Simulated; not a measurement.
# NaNb: from a guess to a relaxed structure, part 3 of 4

The task: take a trial cell of NaNb to zero force and stress.

DFT PBE, scalar-relativistic, plane waves, PAW.

## Step 5: Final relaxation

The end of the coarse run is made exact in the group found at a tolerance of 0.06 Å and reduced to its primitive cell.

The input, input.yaml:

```yaml
crystal:
  lattice:
    - [0.0, 2.8047294524, 2.8047294524]
    - [2.8047294524, 0.0, 2.8047294524]
    - [2.8047294524, 2.8047294524, 0.0]
  atoms:
    - { symbol: Na, position: [0.0, 0.0, 0.0] }
    - { symbol: Nb, position: [0.5, 0.5, 0.5], spin: 1.24 }
basis:
  ecutwfc: 420
kpoints:
  mp_grid: { grid: [18, 18, 18] }
hamiltonian:
  xc: pbe
scf:
  occupations: { method: gaussian, width: 0.1 }
output:
  forces: true
  stress: true
  eigenvalues: true
  populations: true
magnetization:
  spin_polarized: true
relax:
  adjacent_minimum: "off"
  f_tol: 0.01
  max_steps: 80
  cell: { stress_tol: 0.05 }
```

The run is started by

```
dft run input.yaml --threads 1 --pin off --max-ram 2560MiB --backend cpu --events-out ev --progress --plain --runs-dir out
```

Log:

```text
Warning: RAYON_NUM_THREADS=1 ignored (pool sized by the plan → 1); use --threads N
Engine: dft, aarch64-unknown-linux-gnu
Pseudopotentials: kind: paw
Pseudopotential: Na, paw, valence charge 9, recommended cutoff 420 eV (normal), Na.paw
Pseudopotential: Nb, paw, valence charge 13, recommended cutoff 420 eV (normal), Nb.paw
Functional definition: PBE
  parameter kappa = 0.804
  parameter beta = 0.06672455060314922
  exchange = pbe_x(kappa = kappa, mu = beta*pi^2/3)
  correlation = pbe_c(beta = beta)
Crystal: 2 atoms, lattice volume = 44.127 Å³
Basis set: ecut = 420 eV, 869 PW (Γ), exchange–correlation on 54×54×54 points (8 copies of the dense FFT grid, shifted against one another)
Bands: 16, of which v1, the nominal top of the filled ones, is band 11 counted from 1 (10 counted from 0)
Symmetry: 48 space group operations
Space group: Fm-3m (ITA 225), of the structure as read, at distance tolerance 3.5e-5 Å
Magnetic group: BNS 225.116 (UNI 1618), of the structure as read, at distance tolerance 3.5e-5 Å
k-points: 195 of 5832
Non-local potential: Na, projectors of the file, l = 0: 3, l = 1: 2, l = 2: 1
Non-local potential: Nb, projectors of the file, l = 0: 3, l = 1: 2, l = 2: 2, l = 3: 1
PAW form: soft (Blöchl's): semilocal exchange-correlation on the pseudo side does not see the compensation charge
PAW one-centre angular grid: Na, 110 points (default); XC on 64 Gauss nodes
PAW one-centre angular grid: Nb, 590 points (default); XC on 64 Gauss nodes
Initial density: superposition of atomic densities (chi_scale 0.1, normalization cell)
Starting moments: Σ|m| = 1.24 μB on 1 of 2 sites
Initial wavefunctions: pseudopotential atomic-orbital guess
Functional: x = pbe(κ = 0.804, μ = 0.2195149727645171), c = pbe(β = 0.06672455060314922)
SCF iter   1: F=—  HF=-6034.409167 eV  |F-HF|=—  |Δ(HF+E_count)|=         —  Δρ=2.77e-2 (↑2.77e-2 ↓2.06e-2)  dr2=1.87e0  dr2_m=1.34e-2  M=1.085 μB ∫|m|=1.086 μB  β_m=0.30  ethr=3.10e-3  ⟨swp⟩=5.1  Hψ=28794  notcnv=0
Mixer restart at iter 1: flushing history
preconditioner: auto → Kerker (q_TF=auto, 2.429 Å⁻¹)  [metal: Δε(μ)=0.002 eV  Ē_g=4.100 eV  σ=0.100 eV  W_gap=0.01  n_scr=14 (ndim 8)  ℏωp=13.7 eV  f_vac=0.000  D(μ)=3.07/eV (n_scr^D=26)]
spin=Collinear: Kerker preconditioning applied to the charge; magnetization (m = ρ↑ − ρ↓) channel mixes plain (no charge-response kernel on spin).
SCF iter   2: F=—  HF=-6034.399288 eV  |F-HF|=—  |Δ(HF+E_count)|=   9.88e-3  Δρ=2.03e-2 (↑2.03e-2 ↓1.57e-2)  dr2=1.04e0  dr2_m=7.37e-3  M=1.053 μB ∫|m|=1.054 μB  β_m=0.65  ethr=3.10e-3  ⟨swp⟩=2.0  Hψ=10923  notcnv=0  defer=164
SCF iter   3: F=—  HF=-6034.203390 eV  |F-HF|=—  |Δ(HF+E_count)|=   1.96e-1  Δρ=4.11e-3 (↑4.11e-3 ↓3.42e-3)  dr2=1.72e-2  dr2_m=3.15e-4  M=0.967 μB ∫|m|=0.971 μB  β_m=0.82  ethr=3.10e-3  ⟨swp⟩=2.3  Hψ=11143  notcnv=0  defer=174
SCF iter   4: F=—  HF=-6034.236334 eV  |F-HF|=—  |Δ(HF+E_count)|=         —  Δρ=1.21e-3 (↑1.21e-3 ↓8.37e-4)  dr2=8.27e-4  dr2_m=2.12e-4  M=0.994 μB ∫|m|=0.997 μB  β_m=0.82  ethr=7.82e-5  ⟨swp⟩=2.1  Hψ=13618  notcnv=0  defer=152
Mixer restart at iter 4: flushing history
SCF iter   5: F=—  HF=-6034.237309 eV  |F-HF|=—  |Δ(HF+E_count)|=   9.75e-4  Δρ=1.35e-3 (↑1.35e-3 ↓9.16e-4)  dr2=2.80e-4  dr2_m=4.61e-4  M=1.036 μB ∫|m|=1.038 μB  β_m=0.91  ethr=3.76e-6  ⟨swp⟩=2.0  Hψ=8979  notcnv=0  defer=152
SCF iter   6: F=—  HF=-6034.237965 eV  |F-HF|=—  |Δ(HF+E_count)|=   6.56e-4  Δρ=1.51e-3 (↑1.51e-3 ↓1.10e-3)  dr2=1.32e-4  dr2_m=6.57e-4  M=1.089 μB ∫|m|=1.091 μB  β_m=0.35  ethr=1.27e-6  ⟨swp⟩=2.0  Hψ=9799  notcnv=0  defer=152
SCF iter   7: F=-6034.238469 eV  HF=-6034.238563 eV  |F-HF|=9.45e-5  |Δ(HF+E_count)|=   5.99e-4  Δρ=1.63e-3 (↑1.63e-3 ↓1.19e-3)  dr2=1.22e-4  dr2_m=7.78e-4  M=1.142 μB ∫|m|=1.144 μB  β_m=0.25  ethr=5.99e-7  ⟨swp⟩=2.0  Hψ=10624  notcnv=0  defer=152
SCF iter   8: F=-6034.239069 eV  HF=-6034.239174 eV  |F-HF|=1.05e-4  |Δ(HF+E_count)|=   6.11e-4  Δρ=1.73e-3 (↑1.73e-3 ↓1.25e-3)  dr2=1.34e-4  dr2_m=8.64e-4  M=1.194 μB ∫|m|=1.196 μB  β_m=0.40  ethr=5.54e-7  ⟨swp⟩=2.0  Hψ=10622  notcnv=0  defer=152
SCF iter   9: F=-6034.240265 eV  HF=-6034.240380 eV  |F-HF|=1.15e-4  |Δ(HF+E_count)|=   1.21e-3  Δρ=1.80e-3 (↑1.80e-3 ↓1.27e-3)  dr2=1.64e-4  dr2_m=9.20e-4  M=1.294 μB ∫|m|=1.296 μB  β_m=0.41  ethr=5.54e-7  ⟨swp⟩=2.0  Hψ=10700  notcnv=0  defer=152
SCF iter  10: F=-6034.242126 eV  HF=-6034.242203 eV  |F-HF|=7.69e-5  |Δ(HF+E_count)|=   1.82e-3  Δρ=1.24e-3 (↑1.24e-3 ↓1.21e-3)  dr2=3.40e-5  dr2_m=5.93e-4  M=1.455 μB ∫|m|=1.456 μB  β_m=0.68  ethr=5.54e-7  ⟨swp⟩=2.6  Hψ=11515  notcnv=0  defer=151
SCF iter  11: F=-6034.242760 eV  HF=-6034.242982 eV  |F-HF|=2.22e-4  |Δ(HF+E_count)|=   7.79e-4  Δρ=1.33e-3 (↑1.33e-3 ↓1.26e-3)  dr2=2.09e-5  dr2_m=6.74e-4  M=1.696 μB ∫|m|=1.698 μB  β_m=0.68  ethr=1.55e-7  ⟨swp⟩=3.1  Hψ=16152  notcnv=0  defer=150
SCF iter  12: F=-6034.243038 eV  HF=-6034.243035 eV  |F-HF|=3.47e-6  |Δ(HF+E_count)|=   5.29e-5  Δρ=3.22e-4 (↑3.22e-4 ↓2.34e-4)  dr2=7.06e-6  dr2_m=2.82e-5  M=1.591 μB ∫|m|=1.592 μB  β_m=0.84  ethr=9.51e-8  ⟨swp⟩=3.0  Hψ=14772  notcnv=0  defer=148
SCF iter  13: F=-6034.243017 eV  HF=-6034.243036 eV  |F-HF|=1.86e-5  |Δ(HF+E_count)|=   9.72e-7  Δρ=5.06e-4 (↑5.06e-4 ↓4.14e-4)  dr2=6.25e-6  dr2_m=8.33e-5  M=1.653 μB ∫|m|=1.655 μB  β_m=0.92  ethr=3.21e-8  ⟨swp⟩=3.0  Hψ=14677  notcnv=0  defer=148  recentre
SCF iter  14: F=-6034.243065 eV  HF=-6034.243067 eV  |F-HF|=1.49e-6  |Δ(HF+E_count)|=   3.13e-5  Δρ=1.83e-4 (↑1.83e-4 ↓1.47e-4)  dr2=1.05e-6  dr2_m=1.06e-5  M=1.604 μB ∫|m|=1.606 μB  β_m=0.96  ethr=2.84e-8  ⟨swp⟩=3.0  Hψ=14223  notcnv=0  defer=147
SCF iter  15: F=-6034.243075 eV  HF=-6034.243075 eV  |F-HF|=3.42e-8  |Δ(HF+E_count)|=   8.44e-6  Δρ=1.81e-5 (↑1.81e-5 ↓1.43e-5)  dr2=1.36e-8  dr2_m=1.02e-7  M=1.620 μB ∫|m|=1.622 μB  β_m=0.83  ethr=4.78e-9  ⟨swp⟩=3.3  Hψ=14291  notcnv=0  defer=147
SCF iter  16: F=-6034.243075 eV  HF=-6034.243075 eV  |F-HF|=5.05e-9  |Δ(HF+E_count)|=   1.09e-8  Δρ=7.84e-6 (↑7.84e-6 ↓6.37e-6)  dr2=1.93e-9  dr2_m=1.97e-8  M=1.618 μB ∫|m|=1.620 μB  β_m=0.73  ethr=6.18e-11  ⟨swp⟩=3.5  Hψ=14401  notcnv=0  defer=147
SCF iter  17: F=-6034.243075 eV  HF=-6034.243075 eV  |F-HF|=8.55e-10  |Δ(HF+E_count)|=   8.28e-9  Δρ=3.18e-6 (↑3.18e-6 ↓2.59e-6)  dr2=3.16e-10  dr2_m=3.26e-9  M=1.619 μB ∫|m|=1.620 μB  β_m=0.87  ethr=8.76e-12  ⟨swp⟩=2.0  Hψ=10685  notcnv=0  defer=147
SCF iter  18: F=-6034.243075 eV  HF=-6034.243075 eV  |F-HF|=2.91e-11  |Δ(HF+E_count)|=   1.32e-9  Δρ=3.17e-7 (↑3.17e-7 ↓2.98e-7)  dr2=5.74e-12  dr2_m=3.58e-11  M=1.619 μB ∫|m|=1.620 μB  ethr=1.44e-12  ⟨swp⟩=2.9  Hψ=21148  notcnv=0
at 4 of the mixer's solves, the last at iteration 10, it left a direction of its history that read negative out of its fit and stepped the other way along it
the search or the solves at the SCF's close seem to have found levels that the self-consistency loop had missed (the run counts 2). By its estimate they hold under 1e-12 electrons; where the run keeps them, the occupations were computed again with them
SCF 1 converged in 18 iterations: F = -6034.243075 eV  dr2 = 5.74e-12
relax step   1: F+E_penalty+E_count = -6034.24307533 eV  Δ(F+E_penalty+E_count) = +0.000e0 eV  max|allowed force component| = 1.415e-28 eV/Å  Δτ_max = 0.0000 Å  P = +2.018 GPa  Ω = 44.127 Å³  (18 SCF iters, dr2 threshold 1.00e-7 eV, accepted)
Crystal: 2 atoms, lattice volume = 46.473 Å³
Basis set: ecut = 420 eV, 893 PW (Γ), exchange–correlation on 54×54×54 points (8 copies of the dense FFT grid, shifted against one another)
Initial density: handed on by an earlier stage of this run
Starting moments: Σ|m| = 1.24 μB on 1 of 2 sites; this step starts from the density that it was given
Initial wavefunctions: those handed on with the density
iter 1 solved again at ethr=2.83e-5 eV; its pass at ethr=3.10e-3 eV (dr2=6.22e-3 eV) is discarded
SCF iter   1: F=—  HF=-6034.263346 eV  |F-HF|=—  |Δ(HF+E_count)|=         —  Δρ=5.63e-3 (↑5.63e-3 ↓3.53e-3)  dr2=6.34e-3  dr2_m=8.27e-3  M=1.812 μB ∫|m|=1.813 μB  β_m=0.65  ethr=2.83e-5  ⟨swp⟩=1.0  Hψ=35936  notcnv=0
preconditioner: auto → none  [metal: Δε(μ)=0.000 eV  Ē_g=3.836 eV  σ=0.100 eV  W_gap=0.00  n_scr=0 (ndim 8)  ℏωp=13.3 eV  f_vac=0.000  D(μ)=2.74/eV (n_scr^D=26)]
SCF iter   2: F=—  HF=-6034.259753 eV  |F-HF|=—  |Δ(HF+E_count)|=   3.59e-3  Δρ=2.06e-3 (↑1.93e-3 ↓2.06e-3)  dr2=5.79e-4  dr2_m=1.48e-3  M=1.836 μB ∫|m|=1.837 μB  β_m=0.58  ethr=2.83e-5  ⟨swp⟩=2.0  Hψ=9838  notcnv=0
SCF iter   3: F=—  HF=-6034.259804 eV  |F-HF|=—  |Δ(HF+E_count)|=   5.09e-5  Δρ=1.09e-3 (↑1.09e-3 ↓8.21e-4)  dr2=6.48e-5  dr2_m=3.73e-4  M=1.857 μB ∫|m|=1.858 μB  β_m=0.64  ethr=2.63e-6  ⟨swp⟩=2.0  Hψ=10221  notcnv=0
SCF iter   4: F=—  HF=-6034.259816 eV  |F-HF|=—  |Δ(HF+E_count)|=   1.18e-5  Δρ=2.45e-4 (↑2.45e-4 ↓2.21e-4)  dr2=8.16e-6  dr2_m=2.00e-5  M=1.873 μB ∫|m|=1.874 μB  β_m=0.82  ethr=2.95e-7  ⟨swp⟩=2.0  Hψ=10613  notcnv=0
SCF iter   5: F=—  HF=-6034.259846 eV  |F-HF|=—  |Δ(HF+E_count)|=   3.01e-5  Δρ=7.38e-5 (↑7.38e-5 ↓5.50e-5)  dr2=1.90e-6  dr2_m=1.08e-6  M=1.881 μB ∫|m|=1.883 μB  β_m=0.77  ethr=3.71e-8  ⟨swp⟩=2.0  Hψ=10642  notcnv=0
SCF iter   6: F=—  HF=-6034.259848 eV  |F-HF|=—  |Δ(HF+E_count)|=   2.05e-6  Δρ=3.12e-5 (↑3.12e-5 ↓1.79e-5)  dr2=1.36e-7  dr2_m=2.25e-7  M=1.883 μB ∫|m|=1.884 μB  β_m=0.88  ethr=8.62e-9  ⟨swp⟩=2.0  Hψ=10213  notcnv=0
SCF iter   7: F=—  HF=-6034.259850 eV  |F-HF|=—  |Δ(HF+E_count)|=   1.38e-6  Δρ=1.12e-5 (↑1.12e-5 ↓6.00e-6)  dr2=2.65e-8  dr2_m=2.98e-8  M=1.884 μB ∫|m|=1.886 μB  β_m=0.94  ethr=6.19e-10  ⟨swp⟩=2.1  Hψ=10699  notcnv=0
SCF iter   8: F=-6034.259850 eV  HF=-6034.259850 eV  |F-HF|=2.37e-8  |Δ(HF+E_count)|=   1.56e-7  Δρ=4.86e-6 (↑4.86e-6 ↓2.09e-6)  dr2=3.22e-8  dr2_m=2.24e-9  M=1.885 μB ∫|m|=1.886 μB  ethr=1.20e-10  ⟨swp⟩=2.0  Hψ=19625  notcnv=0
the search or the solves at the SCF's close seem to have found levels that the self-consistency loop had missed (the run counts 1). By its estimate they hold under 1e-12 electrons; where the run keeps them, the occupations were computed again with them
SCF 2 converged in 8 iterations: F = -6034.259850 eV  dr2 = 3.22e-8
relax step   2: F+E_penalty+E_count = -6034.25984981 eV  Δ(F+E_penalty+E_count) = -1.677e-2 eV  max|allowed force component| = 1.489e-29 eV/Å  Δτ_max = 0.0000 Å  P = +0.328 GPa  Ω = 46.473 Å³  energy of the carried Pulay correction = -2.289e-4 eV  (8 SCF iters, dr2 threshold 2.00e-7 eV, accepted)
Crystal: 2 atoms, lattice volume = 46.957 Å³
Basis set: ecut = 420 eV, 941 PW (Γ), exchange–correlation on 54×54×54 points (8 copies of the dense FFT grid, shifted against one another)
iter 1 solved again at ethr=1.02e-6 eV; its pass at ethr=3.10e-3 eV (dr2=2.25e-4 eV) is discarded
SCF iter   1: F=—  HF=-6034.260464 eV  |F-HF|=—  |Δ(HF+E_count)|=         —  Δρ=1.00e-3 (↑1.00e-3 ↓6.13e-4)  dr2=2.34e-4  dr2_m=2.56e-4  M=1.919 μB ∫|m|=1.921 μB  β_m=0.65  ethr=1.02e-6  ⟨swp⟩=2.1  Hψ=34989  notcnv=0
preconditioner: auto → none  [metal: Δε(μ)=0.003 eV  Ē_g=3.833 eV  σ=0.100 eV  W_gap=0.02  n_scr=0 (ndim 8)  ℏωp=13.3 eV  f_vac=0.000  D(μ)=2.55/eV (n_scr^D=26)]
SCF iter   2: F=—  HF=-6034.260317 eV  |F-HF|=—  |Δ(HF+E_count)|=   1.47e-4  Δρ=3.22e-4 (↑2.64e-4 ↓3.22e-4)  dr2=2.15e-5  dr2_m=3.00e-5  M=1.921 μB ∫|m|=1.922 μB  β_m=0.54  ethr=1.02e-6  ⟨swp⟩=2.0  Hψ=9533  notcnv=0
SCF iter   3: F=—  HF=-6034.260314 eV  |F-HF|=—  |Δ(HF+E_count)|=   2.55e-6  Δρ=1.47e-4 (↑1.47e-4 ↓1.25e-4)  dr2=9.75e-7  dr2_m=7.62e-6  M=1.922 μB ∫|m|=1.924 μB  β_m=0.61  ethr=9.79e-8  ⟨swp⟩=2.0  Hψ=10166  notcnv=0
SCF iter   4: F=—  HF=-6034.260313 eV  |F-HF|=—  |Δ(HF+E_count)|=   1.11e-6  Δρ=2.45e-5 (↑1.89e-5 ↓2.45e-5)  dr2=1.60e-7  dr2_m=1.61e-7  M=1.923 μB ∫|m|=1.925 μB  β_m=0.80  ethr=4.43e-9  ⟨swp⟩=2.0  Hψ=10581  notcnv=0
SCF iter   5: F=-6034.260313 eV  HF=-6034.260313 eV  |F-HF|=4.32e-8  |Δ(HF+E_count)|=   5.11e-7  Δρ=6.16e-6 (↑6.16e-6 ↓5.89e-6)  dr2=5.74e-8  dr2_m=2.95e-9  M=1.924 μB ∫|m|=1.925 μB  ethr=7.25e-10  ⟨swp⟩=2.0  Hψ=22351  notcnv=0
SCF 3 converged in 5 iterations: F = -6034.260313 eV  dr2 = 5.74e-8
relax step   3: F+E_penalty+E_count = -6034.26031340 eV  Δ(F+E_penalty+E_count) = -4.636e-4 eV  max|allowed force component| = 1.809e-29 eV/Å  Δτ_max = 0.0000 Å  P = +0.011 GPa  Ω = 46.957 Å³  energy of the carried Pulay correction = -2.747e-4 eV  (5 SCF iters, dr2 threshold 2.00e-7 eV, accepted)
Basis set: ecut = 420 eV, 941 PW (Γ), exchange–correlation on 60×60×60 points (8 copies of the dense FFT grid, shifted against one another)
Initial wavefunctions: pseudopotential atomic-orbital guess (no wavefunctions were taken with the density)
iter 1 solved again at ethr=1.63e-8 eV; its pass at ethr=3.10e-3 eV (dr2=3.58e-6 eV) is discarded
SCF iter   1: F=—  HF=-6034.259855 eV  |F-HF|=—  |Δ(HF+E_count)|=         —  Δρ=2.47e-4 (↑2.47e-4 ↓2.42e-4)  dr2=2.75e-6  dr2_m=8.90e-8  M=1.924 μB ∫|m|=1.925 μB  β_m=0.65  ethr=1.63e-8  ⟨swp⟩=3.2  Hψ=48339  notcnv=0
preconditioner: auto → none  [metal: Δε(μ)=0.006 eV  Ē_g=3.836 eV  σ=0.100 eV  W_gap=0.03  n_scr=0 (ndim 8)  ℏωp=13.3 eV  f_vac=0.000  D(μ)=2.54/eV (n_scr^D=26)]
SCF iter   2: F=—  HF=-6034.260485 eV  |F-HF|=—  |Δ(HF+E_count)|=   6.30e-4  Δρ=8.68e-5 (↑8.68e-5 ↓8.49e-5)  dr2=4.29e-7  dr2_m=1.57e-8  M=1.924 μB ∫|m|=1.925 μB  β_m=0.56  ethr=1.25e-8  ⟨swp⟩=2.0  Hψ=9986  notcnv=0
SCF iter   3: F=—  HF=-6034.260562 eV  |F-HF|=—  |Δ(HF+E_count)|=   7.70e-5  Δρ=3.13e-5 (↑3.13e-5 ↓3.02e-5)  dr2=4.68e-8  dr2_m=9.79e-9  M=1.924 μB ∫|m|=1.925 μB  β_m=0.65  ethr=1.95e-9  ⟨swp⟩=2.2  Hψ=9915  notcnv=0
SCF iter   4: F=—  HF=-6034.260573 eV  |F-HF|=—  |Δ(HF+E_count)|=   1.12e-5  Δρ=4.21e-6 (↑4.21e-6 ↓2.40e-6)  dr2=3.40e-9  dr2_m=3.64e-9  M=1.924 μB ∫|m|=1.926 μB  β_m=0.83  ethr=2.13e-10  ⟨swp⟩=2.3  Hψ=10280  notcnv=0
SCF iter   5: F=—  HF=-6034.260573 eV  |F-HF|=—  |Δ(HF+E_count)|=   3.04e-8  Δρ=1.88e-6 (↑1.88e-6 ↓1.04e-6)  dr2=6.64e-10  dr2_m=7.01e-10  M=1.924 μB ∫|m|=1.926 μB  β_m=0.84  ethr=1.55e-11  ⟨swp⟩=2.0  Hψ=10668  notcnv=0
SCF iter   6: F=—  HF=-6034.260581 eV  |F-HF|=—  |Δ(HF+E_count)|=   7.60e-6  Δρ=4.72e-7 (↑4.72e-7 ↓3.17e-7)  dr2=1.67e-10  dr2_m=2.70e-11  M=1.924 μB ∫|m|=1.926 μB  β_m=0.80  ethr=3.02e-12  ⟨swp⟩=2.0  Hψ=10687  notcnv=0
SCF iter   7: F=—  HF=-6034.260581 eV  |F-HF|=—  |Δ(HF+E_count)|=  3.06e-10  Δρ=1.30e-7 (↑1.30e-7 ↓9.84e-8)  dr2=3.90e-12  dr2_m=4.15e-12  M=1.924 μB ∫|m|=1.926 μB  β_m=0.90  ethr=1.00e-12  ⟨swp⟩=2.0  Hψ=9440  notcnv=0
SCF iter   8: F=-6034.260581 eV  HF=-6034.260581 eV  |F-HF|=9.09e-13  |Δ(HF+E_count)|=  2.91e-11  Δρ=1.92e-8 (↑1.92e-8 ↓1.57e-8)  dr2=6.34e-14  dr2_m=1.06e-13  M=1.924 μB ∫|m|=1.926 μB  ethr=1.00e-12  ⟨swp⟩=4.1  Hψ=23917  notcnv=0
SCF 4 converged in 8 iterations: F = -6034.260581 eV  dr2 = 6.34e-14
relax step   4: F+E_penalty+E_count = -6034.26058050 eV  Δ(F+E_penalty+E_count) = -2.671e-4 eV  max|allowed force component| = 1.070e-29 eV/Å  Δτ_max = 0.0000 Å  P = +0.011 GPa  Ω = 46.957 Å³  stress off target by 1.09e-2 GPa  SCF on the basis re-selected at this cell (its energy is not comparable with the rows above)  (8 SCF iters)
basis re-selected at this cell: Δ(F+E_penalty+E_count) = -2.671e-4 eV, ΔP = +0.000 GPa vs the last step (what re-selecting the basis moved, of the pressure what is left beyond the Pulay correction that the steps carried, after the strain that the cell walked since its last selection, with what the two solves' SCF thresholds leave and, on support functions, any second-order correction that the steps lacked; it is no measure of the basis error at this ecutwfc). The dense FFT grid was sized anew with the basis: this SCF ran on 30×30×30 points, the steps before it on 27×27×27, so part of this shift can come from that change (see relax.cell in the input reference). This SCF's stress stands 1.09e-2 GPa from its target on what of the cell is left free (relax.cell.stress_tol is 5.00e-2 GPa) and its largest allowed force component is 1.07e-29 eV/Å (relax.f_tol is 1.00e-2 eV/Å): within both
SCF converged after 8 iterations
Magnetization: 1.9240 μB (11.9620 up, 10.0380 down)
Absolute magnetization: 1.9257 μB (∫|ρ↑−ρ↓|, with the PAW one-centre terms)
Spin contamination: 0.0080 ħ² per cell (⟨S²⟩ above its minimum at these occupations)
Per-site moments (μB) at R_I (Å): [(0.09752431981972932, 1.1811746271881083), (1.3237035388518215, 1.1811746271881083)]
Free energy (F): -6034.260581 eV
Harris-Foulkes:  -6034.260581 eV  (|F-HF|=9.09e-13)
Internal energy: -6034.247868 eV  (E = F + TS)
E sigma→0 (E₀):  -6034.254224 eV
Entropy (-TS):   -0.012712 eV (-6.356 meV/atom)
Fermi energy:    8.125091 eV
--- Per-component energies (eV) ---
  E_band       = -367.932912
  E_kinetic    = 510.039344
  E_local      = -2236.679965  (includes V_loc(G=0)·N_el)
  E_nonlocal   = 239.557174
  E_hartree    = 762.213379
  E_xc         = -210.517203
  E_vxc        = -257.677547  (∫ρ·V_xc dr)
  E_paw        = -3337.266602  (= ΣΔE_a)
  E_vpaw       = -147.598649  (= ΣTr[D̂ρ^β])
  E_aug_tail   = -0.000028  (compensation charges beyond the density's cutoff)
  E_ewald      = -1761.593967
  E_smearing   = -0.012712  (= −TS)
  E_closure    = -0.000000  (closes the sum)
  Σ components = -6034.260581   (vs F -6034.260581, Δ=0.00e0)
--- Forces (eV/Å), atoms counted from 1 ---
  atom   1  Na    -0.00000000    -0.00000000    -0.00000000
  atom   2  Nb     0.00000000    -0.00000000    -0.00000000
  max |Σ_I F_I| component: 2.07e-29 eV/Å
--- Stress (GPa, compression-positive) ---
        0.010878      -0.000000      -0.000000
       -0.000000       0.010878       0.000000
       -0.000000       0.000000       0.010878
  P = ⅓ Tr σ = 0.0109 GPa (0.109 kbar)
--- Band table (eV; the first three rows and the last of 390) ---
  k-point 0 ↑: bands = ["-47.4441", "-43.2945", "-23.5372", "-23.5372", "-23.5372", "-15.2401", "-15.2401", "-15.2401", "3.4642", "7.7043", "7.7043", "7.7043", "7.8846", "7.8846", "16.6626", "17.5507"]
  k-point 1 ↑: bands = ["-47.4440", "-43.2945", "-23.5384", "-23.5373", "-23.5373", "-15.2409", "-15.2405", "-15.2405", "3.5154", "7.6813", "7.7227", "7.7227", "7.8835", "7.8835", "16.6878", "17.2941"]
  k-point 2 ↑: bands = ["-47.4437", "-43.2946", "-23.5421", "-23.5378", "-23.5378", "-15.2433", "-15.2415", "-15.2415", "3.6669", "7.6180", "7.7489", "7.7489", "7.9090", "7.9090", "16.3539", "17.0413"]
  k-point 194 ↓: bands = ["-46.5479", "-43.2545", "-22.5530", "-22.5480", "-22.5321", "-15.2118", "-15.2051", "-15.2040", "7.6462", "7.8690", "7.8728", "9.2800", "10.1797", "11.1915", "11.6949", "12.2017"]
--- Relaxed structure (3 steps of the walk, 3 accepted, 1 SCFs on fresh bases) ---
  F+E_penalty+E_count = -6034.26058050 eV   max|allowed force component| = 1.070e-29 eV/Å   (the final SCF, on the basis selected at the relaxed cell)
  cell:  # Å, volume = 46.9570 Å³
    - [-1.4012273090462873e-34, 2.8634536416681415, 2.8634536416681415]
    - [2.8634536416681415, 1.082766556990313e-34, 2.8634536416681415]
    - [2.8634536416681415, 2.8634536416681415, 1.4649194594574825e-34]
  atoms:
    - { symbol: Na, position: [-2.1973512692162233e-33, 2.3804638749842232e-33, 9.155630288401418e-34] }
    - { symbol: Nb, position: [0.5, 0.5, 0.5] }
--- Löwdin populations: 2 sites ---
  site symbol       q [e]    m [muB]
     0     Na      8.7681    -0.0207
     1     Nb     13.1087     1.9277
  spilling = 0.005601 (of n_electrons = 22.000000)
```

It took 60 s on 1 thread of Arm Neoverse V2, shared host; peak memory 0.51 GiB.

Step by step:

```
step  energy from step 1 (eV/cell)  largest force component (eV/Å)  pressure (GPa)  volume (Å³)
   1                        0.0000                          0.0000            2.02        44.13
   2                       -0.0168                          0.0000            0.33        46.47
   3                       -0.0172                          0.0000            0.01        46.96
   4                       -0.0175                          0.0000            0.01        46.96
```

Step 1 is the start. Step 4 repeats the geometry before it on a plane-wave basis chosen anew for that cell, so its energy need not be comparable with the rows above.

Lengths and angles in the start's conventional setting:

|  | before | after | change |
| --- | --- | --- | --- |
| a (Å) | 5.609 | 5.727 | +2.1 % |
| b (Å) | 5.609 | 5.727 | +2.1 % |
| c (Å) | 5.609 | 5.727 | +2.1 % |
| volume (Å³/atom) | 22.06 | 23.48 | +6.4 % |
| shortest distance (Å) | 2.805 | 2.863 | +2.1 % |
| space group (0.01 Å) | Fm-3m | Fm-3m | same |

The run keeps the 48 symmetry operations of the start, so it could not have lowered the symmetry.

Per atom:

```csv
atom,moment in the atom's sphere (μB),Löwdin electrons
Na1,0.10,8.77
Nb2,1.32,13.11
```

(Continued in part 4 of 4.)
